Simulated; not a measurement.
# B⁺ in [He] 2s2: an all-electron calculation

Wanted: eigenvalues, radial structure and energy terms of the boron ion B+.

Method: non-relativistic Kohn-Sham, OLYP, spin-polarised, spherical densities, point nucleus. Code: a radial shooting solver on a logarithmic mesh, Libxc functionals.

**1. The atom as given**

| Property | Result |
| --- | --- |
| element | boron (Z = 5) |
| charge | +1 |
| electrons | 4 |
| configuration | [He] 2s2 |

Outer shells as boxes (Hund's rule):

B⁺
```
[He] core
2s [↑↓]
```

**2. The calculation**

Input:

```text
Z 5
configuration [He] 2s2 2p0 3s0
relativity non-relativistic
functional optx,lyp
spin polarised
nucleus point
```

**Question.** What will this run give?

As calculated:

| quantity | value |
| --- | --- |
| total energy | -24.34333 hartree |
| exchange-correlation share of it | 14.78 % |
| −T/E | 0.9969 |
| highest occupied level | 2s, -19.437 eV |
| most extended occupied level | 2s up, <r> = 1.78 bohr |
| radius at density 0.001 e/bohr³ | 3.33 bohr |
| maxima of the radial density | 2 |
| ionisation energy, NIST | 25.155 (exp.) eV |

What this shows: The radial density shows 2 maxima for 2 occupied principal shells. The ratio −T/E is 0.9969; for a non-relativistic Coulomb system it is 1 up to the kinetic part of correlation. The top level binds by 19.437 eV, 77 % of the NIST ionisation energy of 25.155 eV; the potential of a semilocal functional falls off too fast, so its top eigenvalue is too shallow. 

**Sources of the measured values.**

NIST reports: ionisation energy of B⁺ 25.1548 eV.

Timing: the run behind this took 0.07 s (wall time) on one thread (processor not recorded).
